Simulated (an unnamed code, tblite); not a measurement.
**Trans-MnBr2(acac)2 (C₁₀H₁₄Br₂MnO₄): spin-state energies by level**

Is the quartet the ground state of trans-MnBr2(acac)2 (C₁₀H₁₄Br₂MnO₄)? Other spin states are computed and compared level by level.

Computed with the unnamed code, Gaussian basis. Level: as each input shows.

The runs, in order: doublet, relaxed (GFN1-xTB, GFN2-xTB, PBE0-D4/def2-TZVP, PBE-D4/def2-TZVP, r2SCAN-D4/def2-TZVP, BHLYP-D4/def2-TZVP, HSE06-D4/def2-TZVP, PBE-QIDH/def2-TZVP, PBE+5HF/def2-SVP, PBE+10HF/def2-SVP, PBE+15HF/def2-SVP, PBE+35HF/def2-SVP, PBE+50HF/def2-SVP, HF/6-31G, B3LYP-D4/6-31G, MP2/def2-SVP, RPA/def2-SVP); the quartet's energies come from earlier runs.

1 further run of the same task is left out (it didn't finish).

## (1) The relaxed structure

The quartet was relaxed beforehand with PBE-D4/def2-SVP.

31 atoms, charge 0, spin multiplicity 4.

Atoms are counted from 1 here; the program's logs count them from 0.

Bond lengths: Mn1–Br2 2.408 Å, Mn1–Br3 2.411 Å, Mn1–O4 1.912 Å, Mn1–O10 1.912 Å, Mn1–O18 1.913 Å, Mn1–O24 1.912 Å, O4–C5 1.283 Å, C5–C6 1.506 Å, C5–C7 1.409 Å, C6–H11 1.105 Å, C6–H12 1.109 Å, C6–H13 1.109 Å, C7–C8 1.409 Å, C7–H14 1.097 Å, C8–C9 1.506 Å, C8–O10 1.283 Å, C9–H15 1.105 Å, C9–H16 1.109 Å and more. Angles: Br2–Mn1–Br3 179.9°, Br2–Mn1–O4 89.9°, Br2–Mn1–O10 89.9°, Br2–Mn1–O18 90.0°, Br2–Mn1–O24 90.0°, Br3–Mn1–O4 90.1°, Br3–Mn1–O10 90.0°, Br3–Mn1–O18 90.0°, Br3–Mn1–O24 90.1°, O4–Mn1–O10 92.1°, O4–Mn1–O18 179.9°, O4–Mn1–O24 87.9°, O10–Mn1–O18 88.0°, O10–Mn1–O24 179.9°, O18–Mn1–O24 92.0°, Mn1–O4–C5 127.8°, O4–C5–C6 114.4°, O4–C5–C7 124.6° and more.

Formally the metal is d3. No spin-orbit coupling is included.

## (2) Relaxing the doublet

in.yaml reads:

```yaml
crystal:
  periodic: [false, false, false]
  atoms:
    - {symbol: Mn, position_ang: [-0.000428, 0.001317, -0.002869]}
    - {symbol: Br, position_ang: [0.003665, 0.000466, 2.404942]}
    - {symbol: Br, position_ang: [-0.003876, 0.005443, -2.413881]}
    - {symbol: O, position_ang: [1.910117, -0.064661, -0.003704]}
    - {symbol: C, position_ang: [2.730803, 0.921346, -0.001450]}
    - {symbol: C, position_ang: [4.183246, 0.523213, -0.003101]}
    - {symbol: C, position_ang: [2.351160, 2.278582, 0.002463]}
    - {symbol: C, position_ang: [1.006777, 2.701833, 0.002796]}
    - {symbol: C, position_ang: [0.656183, 4.166435, 0.002598]}
    - {symbol: O, position_ang: [-0.005189, 1.913412, 0.001320]}
    - {symbol: H, position_ang: [4.859200, 1.396776, -0.014071]}
    - {symbol: H, position_ang: [4.391473, -0.096176, 0.893065]}
    - {symbol: H, position_ang: [4.383733, -0.114553, -0.887819]}
    - {symbol: H, position_ang: [3.139283, 3.041665, 0.005083]}
    - {symbol: H, position_ang: [1.551386, 4.813525, 0.009994]}
    - {symbol: H, position_ang: [0.027690, 4.390517, 0.888360]}
    - {symbol: H, position_ang: [0.041652, 4.391943, -0.892629]}
    - {symbol: O, position_ang: [-1.911893, 0.064091, 0.001314]}
    - {symbol: C, position_ang: [-2.732279, -0.922522, 0.002433]}
    - {symbol: C, position_ang: [-4.185112, -0.526040, 0.006648]}
    - {symbol: C, position_ang: [-2.351374, -2.279424, 0.000763]}
    - {symbol: C, position_ang: [-1.006672, -2.701041, -0.002410]}
    - {symbol: C, position_ang: [-0.653647, -4.165093, -0.005030]}
    - {symbol: O, position_ang: [0.004192, -1.910713, -0.003858]}
    - {symbol: H, position_ang: [-4.860072, -1.400410, -0.003996]}
    - {symbol: H, position_ang: [-4.390663, 0.090950, 0.905067]}
    - {symbol: H, position_ang: [-4.389594, 0.113519, -0.875877]}
    - {symbol: H, position_ang: [-3.138714, -3.043340, 0.001907]}
    - {symbol: H, position_ang: [-1.547734, -4.813758, -0.000487]}
    - {symbol: H, position_ang: [-0.026578, -4.389423, 0.881730]}
    - {symbol: H, position_ang: [-0.036745, -4.387899, -0.899301]}
basis:
  gaussian: {orbitals: def2-SVP}
magnetization: {spin_polarized: true, initial_magnetization: 1}
hamiltonian: {xc: pbe, dispersion: d4}
scf: {lower_state_search: "off"}
output: {orbitals: {seedname: orbitals}}
relax: {f_tol: 0.03, max_steps: 70}
```

Started as:

```
$ dft run in.yaml --threads 2 --pin off --events-out ev --progress --plain --max-ram 32768MiB --backend cuda --devices 0, --max-vram 18GiB
```

Output, shortened:

```text
Functional definition: PBE
  name "PBE"
  cite "Perdew, Burke & Ernzerhof, Phys. Rev. Lett. 77, 3865 (1996) doi:10.1103/PhysRevLett.77.3865"
  parent pbe
[...]
4081 factors; their error is unknown
[...]
mean field -190120.22462802 eV, -6986.7893869629 hartree, gradient 3.3e-6 eV, S^2 1.747070; 0 other end points of the search recorded, 0 dependent functions left out
[...]
reference -190120.22470563 eV, -6986.7893898153 hartree; 101, 100 occupied and 260, 261 virtual orbitals, 4081 factors
relax step   1: F+E_penalty+E_count = -190121.46845664 eV  Δ(F+E_penalty+E_count) = +0.000e0 eV  max|allowed force component| = 1.917e-1 eV/Å  Δτ_max = 0.0000 Å  (134 SCF iters, accepted)
[...]
relax step   3: F+E_penalty+E_count = -190121.47354400 eV  Δ(F+E_penalty+E_count) = -1.284e-3 eV  max|allowed force component| = 2.724e-2 eV/Å  Δτ_max = 0.0068 Å  (47 SCF iters, accepted)
[...]
relax step   4: F+E_penalty+E_count = -190121.47371759 eV  Δ(F+E_penalty+E_count) = -1.736e-4 eV  max|allowed force component| = 2.292e-2 eV/Å  Δτ_max = 0.0055 Å  (36 SCF iters, accepted)
Total energy: -190121.47379518 eV, -6986.8352930092 hartree
Atom 0 at    -0.000163     0.000097    -0.001369 Å, force     0.000785     0.001067    -0.004848 eV/Å
Atom 1 at     0.001595    -0.003923     2.400339 Å, force     0.003866     0.003463     0.002223 eV/Å
Atom 2 at    -0.002365     0.004307    -2.402475 Å, force    -0.003613    -0.003455    -0.009484 eV/Å
[...]
Atom 16 at     0.031150     4.390502    -0.890710 Å, force    -0.000597     0.001540     0.000197 eV/Å
Atom 17 at    -1.897727     0.057473     0.001734 Å, force    -0.002769     0.001506    -0.003916 eV/Å
Atom 18 at    -2.727532    -0.920429     0.002144 Å, force    -0.010956    -0.005635     0.006136 eV/Å
Atom 19 at    -4.178871    -0.516667     0.007155 Å, force     0.004509    -0.000536    -0.001850 eV/Å
Atom 20 at    -2.349453    -2.278527     0.000265 Å, force    -0.002664     0.001261    -0.002141 eV/Å
Atom 21 at    -1.003156    -2.699722    -0.002682 Å, force    -0.000346    -0.003112     0.001023 eV/Å
Atom 22 at    -0.647563    -4.163355    -0.005402 Å, force    -0.000570     0.002576    -0.000409 eV/Å
Atom 23 at     0.001507    -1.903213    -0.003388 Å, force     0.001249    -0.006605    -0.002653 eV/Å
Atom 24 at    -4.857916    -1.388038    -0.001789 Å, force     0.000453     0.000358     0.000079 eV/Å
Atom 25 at    -4.382573     0.101890     0.904876 Å, force     0.001486     0.000216    -0.000282 eV/Å
Atom 26 at    -4.383401     0.121969    -0.876026 Å, force     0.000010     0.000240    -0.000153 eV/Å
Atom 27 at    -3.137392    -3.042005     0.000923 Å, force     0.000228    -0.000423    -0.000261 eV/Å
Atom 28 at    -1.540307    -4.814054    -0.001874 Å, force     0.000228     0.000418     0.000000 eV/Å
Atom 29 at    -0.021260    -4.387815     0.881852 Å, force     0.000069     0.000464     0.000116 eV/Å
Atom 30 at    -0.029743    -4.386356    -0.899005 Å, force     0.000213     0.000384     0.000145 eV/Å
Dipole moment:     0.000214    -0.000066     0.001339 e Å
Checks for a lower state left out: stability, starts, cluster_reference, orbital_swaps, neighbouring_geometries, increment
```

It took 32 s on 1 × H100 (card shared with other runs) with 2 threads of AMD EPYC 7R13, shared host.

Along the way:

```csv
step,energy from step 1 (eV),largest force component (eV/Å)
1,0.0000,0.1917
2,-0.0038,0.1018
3,-0.0051,0.0272
4,-0.0053,0.0229
```

The force was under the threshold of 0.03 eV/Å already at step 3, but the program went on to step 4.

Distances of close pairs at the start and the end, largest changes first:

```csv
bond,before (Å),after (Å),change (Å)
Mn1–O18,1.913,1.898,-0.014
Mn1–O4,1.912,1.898,-0.013
Mn1–Br3,2.411,2.401,-0.010
Mn1–O24,1.912,1.903,-0.009
Mn1–O10,1.912,1.903,-0.009
Mn1–Br2,2.408,2.402,-0.006
C21–C22,1.409,1.411,+0.001
C7–C8,1.409,1.411,+0.001
```

## (3) Doublet, first pass, PBE-D4/def2-SVP

start.molden holds the orbitals of an earlier run on this state, given as this run's starting guess.

in.yaml reads:

```yaml
crystal:
  periodic: [false, false, false]
  atoms:
    - {symbol: Mn, position_ang: [-0.000163, 0.000097, -0.001369]}
    - {symbol: Br, position_ang: [0.001595, -0.003923, 2.400339]}
    - {symbol: Br, position_ang: [-0.002365, 0.004307, -2.402475]}
    - {symbol: O, position_ang: [1.897360, -0.057394, -0.005399]}
    - {symbol: C, position_ang: [2.727404, 0.920364, -0.004289]}
    - {symbol: C, position_ang: [4.178643, 0.516239, -0.002111]}
    - {symbol: C, position_ang: [2.349540, 2.278479, -0.001097]}
    - {symbol: C, position_ang: [1.003285, 2.699907, -0.001008]}
    - {symbol: C, position_ang: [0.647994, 4.163628, 0.002619]}
    - {symbol: O, position_ang: [-0.001489, 1.903541, -0.000756]}
    - {symbol: H, position_ang: [4.857878, 1.387469, -0.010346]}
    - {symbol: H, position_ang: [4.383548, -0.104060, 0.894146]}
    - {symbol: H, position_ang: [4.381673, -0.120782, -0.886794]}
    - {symbol: H, position_ang: [3.137593, 3.041839, 0.000692]}
    - {symbol: H, position_ang: [1.540901, 4.814077, 0.009638]}
    - {symbol: H, position_ang: [0.020828, 4.384540, 0.890138]}
    - {symbol: H, position_ang: [0.031150, 4.390502, -0.890710]}
    - {symbol: O, position_ang: [-1.897727, 0.057473, 0.001734]}
    - {symbol: C, position_ang: [-2.727532, -0.920429, 0.002144]}
    - {symbol: C, position_ang: [-4.178871, -0.516667, 0.007155]}
    - {symbol: C, position_ang: [-2.349453, -2.278527, 0.000265]}
    - {symbol: C, position_ang: [-1.003156, -2.699722, -0.002682]}
    - {symbol: C, position_ang: [-0.647563, -4.163355, -0.005402]}
    - {symbol: O, position_ang: [0.001507, -1.903213, -0.003388]}
    - {symbol: H, position_ang: [-4.857916, -1.388038, -0.001789]}
    - {symbol: H, position_ang: [-4.382573, 0.101890, 0.904876]}
    - {symbol: H, position_ang: [-4.383401, 0.121969, -0.876026]}
    - {symbol: H, position_ang: [-3.137392, -3.042005, 0.000923]}
    - {symbol: H, position_ang: [-1.540307, -4.814054, -0.001874]}
    - {symbol: H, position_ang: [-0.021260, -4.387815, 0.881852]}
    - {symbol: H, position_ang: [-0.029743, -4.386356, -0.899005]}
basis:
  gaussian: {orbitals: def2-SVP, initial_orbitals: start.molden}
magnetization: {spin_polarized: true, initial_magnetization: 1}
hamiltonian: {xc: pbe, dispersion: d4}
output: {orbitals: {seedname: orbitals}}
```

Launched as before.

Output, shortened:

```text
Functional definition: PBE
  name "PBE"
  cite "Perdew, Burke & Ernzerhof, Phys. Rev. Lett. 77, 3865 (1996) doi:10.1103/PhysRevLett.77.3865"
  parent pbe
[...]
4081 factors; their error is unknown
[...]
mean field -190120.22624121 eV, -6986.7894462465 hartree, gradient 1.7e-6 eV, S^2 1.742292; 9 other end points of the search recorded, 0 dependent functions left out
reference -190120.22631879 eV, -6986.7894490978 hartree; 101, 100 occupied and 260, 261 virtual orbitals, 4081 factors
Total energy: -190121.47379534 eV, -6986.8352930153 hartree
```

Wall time 56 s (1 × H100 (card shared with other runs) with 2 threads of AMD EPYC 7R13, shared host); peak host memory 1.6 GiB.

HOMO -5.26 eV, LUMO -4.87 eV (over both spins); ⟨S²⟩ 1.742 (pure: 0.75). Doubts: spin contamination.

## (4) Doublet, GFN1-xTB

Tight binding, by tblite at 300 K electronic temperature and without a spin-polarisation term:

```python
tblite.interface.Calculator('GFN1-xTB', numbers, positions, charge=0, uhf=1).singlepoint()
```

Energy -1568.5979 eV.

## (5) Doublet, GFN2-xTB

Tight binding, by tblite at 300 K electronic temperature and without a spin-polarisation term:

```python
tblite.interface.Calculator('GFN2-xTB', numbers, positions, charge=0, uhf=1).singlepoint()
```

Energy -1523.7908 eV.

## (6) Doublet, PBE0-D4/def2-TZVP

Changes to in.yaml since step 3:

```diff
@@ -35,5 +35,6 @@
 basis:
-  gaussian: {orbitals: def2-SVP, initial_orbitals: start.molden}
+  gaussian: {orbitals: def2-TZVP, fitting: {mean_field: def2-universal-jkfit}, initial_orbitals: start.molden}
 magnetization: {spin_polarized: true, initial_magnetization: 1}
-hamiltonian: {xc: pbe, dispersion: d4}
+hamiltonian: {xc: pbe0, dispersion: d4}
+scf: {omitted_lower_state_checks: [starts]}
 output: {orbitals: {seedname: orbitals}}
```

Launched as before.

Output, shortened:

```text
Functional definition: PBE0
  name "PBE0"
  cite "Adamo & Barone, J. Chem. Phys. 110, 6158 (1999) doi:10.1063/1.478522"
  cite "Perdew, Burke & Ernzerhof, Phys. Rev. Lett. 77, 3865 (1996) doi:10.1103/PhysRevLett.77.3865"
  parent pbe
[...]
2106 factors; integrals over basis functions are off by at most 8.7e-1 eV
[...]
mean field -190166.76496639 eV, -6988.4997128521 hartree, gradient 4.3e-6 eV, S^2 1.771873; 0 other end points of the search recorded, 0 dependent functions left out
reference -190166.76502122 eV, -6988.4997148670 hartree; 101, 100 occupied and 558, 559 virtual orbitals, 2106 factors
Total energy: -190167.85738119 eV, -6988.5398583552 hartree
Checks for a lower state left out: starts
```

It took 44 s on 1 × H100 (card shared with other runs) with 2 threads of AMD EPYC 7R13, shared host; peak host memory 1.3 GiB.

From the report: HOMO -6.91 eV, LUMO -4.18 eV (over both spins); ⟨S²⟩ 1.772 (pure: 0.75). Doubts: spin contamination.

## (7) Doublet, PBE-D4/def2-TZVP

Changes to in.yaml since step 6:

```diff
@@ -37,3 +37,3 @@
 magnetization: {spin_polarized: true, initial_magnetization: 1}
-hamiltonian: {xc: pbe0, dispersion: d4}
+hamiltonian: {xc: pbe, dispersion: d4}
 scf: {omitted_lower_state_checks: [starts]}
```

Launched as before.

Output:

```text
Functional definition: PBE
  name "PBE"
  cite "Perdew, Burke & Ernzerhof, Phys. Rev. Lett. 77, 3865 (1996) doi:10.1103/PhysRevLett.77.3865"
  parent pbe
  parameter kappa = 0.804
  parameter beta = 0.06672455060314922
  exchange = pbe_x(kappa = kappa, mu = beta*pi^2/3)
  correlation = pbe_c(beta = beta)
these checks for a lower state are left out or cut short: starts
2106 factors; integrals over basis functions are off by at most 8.7e-1 eV
mean field evaluation 1: about -190161.6030 eV, gradient 1.5e1 eV
mean field evaluation 2: about -190162.2619 eV, gradient 1.0e0 eV
mean field evaluation 4: about -190162.3122 eV, gradient 2.5e-1 eV
mean field evaluation 8: about -190162.3129 eV, gradient 2.4e-3 eV
mean field evaluation 16: about -190162.3129 eV, gradient 8.4e-6 eV
mean field -190162.31291974 eV, -6988.3361031551 hartree, gradient 8.5e-6 eV, S^2 1.727558; 0 other end points of the search recorded, 0 dependent functions left out
reference -190162.31299476 eV, -6988.3361059123 hartree; 101, 100 occupied and 558, 559 virtual orbitals, 2106 factors
Total energy: -190163.56047131 eV, -6988.3819498299 hartree
Checks for a lower state left out: starts
```

Wall time 34 s (1 × H100 (card shared with other runs) with 2 threads of AMD EPYC 7R13, shared host); peak host memory 1.3 GiB.

From the report: HOMO -5.38 eV, LUMO -4.98 eV (over both spins); ⟨S²⟩ 1.728 (pure: 0.75). Doubts: spin contamination.

## (8) Doublet, r2SCAN-D4/def2-TZVP

Changes to in.yaml since step 7:

```diff
@@ -37,3 +37,3 @@
 magnetization: {spin_polarized: true, initial_magnetization: 1}
-hamiltonian: {xc: pbe, dispersion: d4}
+hamiltonian: {xc: r2scan, dispersion: d4}
 scf: {omitted_lower_state_checks: [starts]}
```

The command is unchanged.

Output, shortened:

```text
Functional definition: r2SCAN
  name "r2SCAN"
  cite "Furness, Kaplan, Ning, Perdew & Sun, J. Phys. Chem. Lett. 11, 8208 (2020) doi:10.1021/acs.jpclett.0c02405"
  cite "Furness, Kaplan, Ning, Perdew & Sun, J. Phys. Chem. Lett. 11, 9248 (2020) doi:10.1021/acs.jpclett.0c03077"
  parent r2scan
[...]
2106 factors; integrals over basis functions are off by at most 8.7e-1 eV
[...]
mean field -190200.58723770 eV, -6989.7426583970 hartree, gradient 3.5e-6 eV, S^2 1.752041; 0 other end points of the search recorded, 0 dependent functions left out
reference -190200.58726310 eV, -6989.7426593304 hartree; 101, 100 occupied and 558, 559 virtual orbitals, 2106 factors
Total energy: -190200.94823966 eV, -6989.7559249744 hartree
Checks for a lower state left out: starts
```

Wall time 39 s (1 × H100 (card shared with other runs) with 2 threads of AMD EPYC 7R13, shared host); peak host memory 1.5 GiB.

HOMO -5.91 eV, LUMO -5.03 eV (over both spins); ⟨S²⟩ 1.752 (pure: 0.75). Doubts: spin contamination.

## (9) Doublet, BHLYP-D4/def2-TZVP

Changes to in.yaml since step 8:

```diff
@@ -37,3 +37,3 @@
 magnetization: {spin_polarized: true, initial_magnetization: 1}
-hamiltonian: {xc: r2scan, dispersion: d4}
+hamiltonian: {xc: {name: BHLYP}, dispersion: d4}
 scf: {omitted_lower_state_checks: [starts]}
```

Launched as before.

Output, shortened:

```text
Functional definition: BHLYP
  name "BHLYP"
  cite "Becke, J. Chem. Phys. 98, 1372 (1993) doi:10.1063/1.464304"
  cite "Becke, Phys. Rev. A 38, 3098 (1988) doi:10.1103/PhysRevA.38.3098"
  cite "Lee, Yang & Parr, Phys. Rev. B 37, 785 (1988) doi:10.1103/PhysRevB.37.785"
[...]
2106 factors; integrals over basis functions are off by at most 8.7e-1 eV
[...]
mean field -190196.80235943 eV, -6989.6035666860 hartree, gradient 1.8e-6 eV, S^2 1.844933; 0 other end points of the search recorded, 0 dependent functions left out
reference -190196.80268356 eV, -6989.6035785976 hartree; 101, 100 occupied and 558, 559 virtual orbitals, 2106 factors
Total energy: -190198.36964672 eV, -6989.6611634317 hartree
Checks for a lower state left out: starts
```

Wall time 50 s (1 × H100 (card shared with other runs) with 2 threads of AMD EPYC 7R13, shared host); peak host memory 1.3 GiB.

From the report: HOMO -7.74 eV, LUMO -3.14 eV (over both spins); ⟨S²⟩ 1.845 (pure: 0.75). Doubts: spin contamination.

## (10) Doublet, HSE06-D4/def2-TZVP

Changes to in.yaml since step 9:

```diff
@@ -37,3 +37,3 @@
 magnetization: {spin_polarized: true, initial_magnetization: 1}
-hamiltonian: {xc: {name: BHLYP}, dispersion: d4}
+hamiltonian: {xc: hse06, dispersion: d4}
 scf: {omitted_lower_state_checks: [starts]}
```

Same command.

Output, shortened:

```text
Functional definition: HSE06
  name "HSE06"
  cite "Heyd, Scuseria & Ernzerhof, J. Chem. Phys. 118, 8207 (2003) doi:10.1063/1.1564060"
  cite "Krukau, Vydrov, Izmaylov & Scuseria, J. Chem. Phys. 125, 224106 (2006) doi:10.1063/1.2404663"
  cite "Heyd & Scuseria, J. Chem. Phys. 120, 7274 (2004) doi:10.1063/1.1668634"
  cite "Ernzerhof & Perdew, J. Chem. Phys. 109, 3313 (1998) doi:10.1063/1.476928"
  cite "Perdew, Burke & Ernzerhof, Phys. Rev. Lett. 77, 3865 (1996) doi:10.1103/PhysRevLett.77.3865"
  parent pbe
[...]
  # The whole range is PBE's own exchange, as in plane waves. The composition of these papers is wPBEh.
[...]
2106 factors; integrals over basis functions are off by at most 8.7e-1 eV
2106 factors; integrals over basis functions are off by at most 1.8e-7 eV
[...]
mean field -190165.87155449 eV, -6988.4668805702 hartree, gradient 7.3e-6 eV, S^2 1.772679; 0 other end points of the search recorded, 0 dependent functions left out
reference -190165.87162759 eV, -6988.4668832567 hartree; 101, 100 occupied and 558, 559 virtual orbitals, 2106 factors
Total energy: -190166.90136311 eV, -6988.5047253390 hartree
Checks for a lower state left out: starts
```

It took 31 s on 1 × H100 (card shared with other runs) with 2 threads of AMD EPYC 7R13, shared host; peak host memory 1.3 GiB.

Report: HOMO -6.52 eV, LUMO -4.55 eV (over both spins); ⟨S²⟩ 1.773 (pure: 0.75). Doubts: spin contamination.

## (11) Doublet, PBE-QIDH/def2-TZVP

Changes to in.yaml since step 10:

```diff
@@ -37,4 +37,3 @@
 magnetization: {spin_polarized: true, initial_magnetization: 1}
-hamiltonian: {xc: hse06, dispersion: d4}
+hamiltonian: {xc: {name: PBE-QIDH}}
 scf: {omitted_lower_state_checks: [starts]}
-output: {orbitals: {seedname: orbitals}}
```

Same command.

Output, shortened:

```text
Functional definition: PBE-QIDH
  name "PBE-QIDH"
  cite "Brémond, Sancho-García, Pérez-Jiménez & Adamo, J. Chem. Phys. 141, 031101 (2014) doi:10.1063/1.4890314"
  cite "Perdew, Burke & Ernzerhof, Phys. Rev. Lett. 77, 3865 (1996) doi:10.1103/PhysRevLett.77.3865"
[...]
2106 factors; integrals over basis functions are off by at most 8.7e-1 eV
[...]
mean field -190104.42741127 eV, -6986.2088499552 hartree, gradient 3.0e-6 eV, S^2 2.019839; 0 other end points of the search recorded, 0 dependent functions left out
37 core orbitals not correlated: weight in the atoms' cores, before any rotation towards them, 1.000 or more for the frozen orbitals, at most 0.000 for the correlated occupied ones
reference -190104.42743332 eV, -6986.2088507655 hartree; 64, 63 occupied and 558, 559 virtual orbitals, 2106 factors
second order -111.66082804 eV of doubles, -0.00000000 eV of singles
Total energy: -190141.64770933 eV, -6987.5766706801 hartree
Checks for a lower state left out: starts
```

Wall time 27 s (1 × H100 (card shared with other runs) with 2 threads of AMD EPYC 7R13, shared host); peak host memory 3.6 GiB.

From the report: ⟨S²⟩ 2.020 (pure: 0.75). Doubts: spin contamination.

## (12) Doublet, PBE+5HF/def2-SVP

Changes to in.yaml since step 11:

```diff
@@ -35,5 +35,6 @@
 basis:
-  gaussian: {orbitals: def2-TZVP, fitting: {mean_field: def2-universal-jkfit}, initial_orbitals: start.molden}
+  gaussian: {orbitals: def2-SVP, initial_orbitals: start.molden}
 magnetization: {spin_polarized: true, initial_magnetization: 1}
-hamiltonian: {xc: {name: PBE-QIDH}}
+hamiltonian: {xc: {text: "exchange = 0.95*pbe_x + 0.05*exact_x\ncorrelation = pbe_c"}}
 scf: {omitted_lower_state_checks: [starts]}
+output: {orbitals: {seedname: orbitals}}
```

Launched as before.

Output:

```text
Functional definition: unnamed
  exchange = 0.95*pbe_x + 0.05*exact_x
  correlation = pbe_c
these checks for a lower state are left out or cut short: starts
3670 factors; integrals over basis functions are off by at most 1.4e-3 eV
mean field evaluation 1: about -190120.0231 eV, gradient 1.3e1 eV
mean field evaluation 2: about -190120.8970 eV, gradient 1.0e0 eV
mean field evaluation 4: about -190121.0700 eV, gradient 2.2e-1 eV
mean field evaluation 8: about -190121.0723 eV, gradient 2.7e-2 eV
mean field evaluation 16: about -190121.0725 eV, gradient 2.0e-5 eV
mean field -190121.07246721 eV, -6986.8205444786 hartree, gradient 4.6e-6 eV, S^2 1.753670; 0 other end points of the search recorded, 0 dependent functions left out
reference -190121.07254134 eV, -6986.8205472027 hartree; 101, 100 occupied and 260, 261 virtual orbitals, 3670 factors
Total energy: -190121.07254134 eV, -6986.8205472027 hartree
Checks for a lower state left out: starts
```

Wall time 21 s (1 × H100 (card shared with other runs) with 2 threads of AMD EPYC 7R13, shared host).

From the report: HOMO -5.73 eV, LUMO -4.79 eV (over both spins); ⟨S²⟩ 1.754 (pure: 0.75). Doubts: spin contamination.

(Part 1 of 2 ends here.)
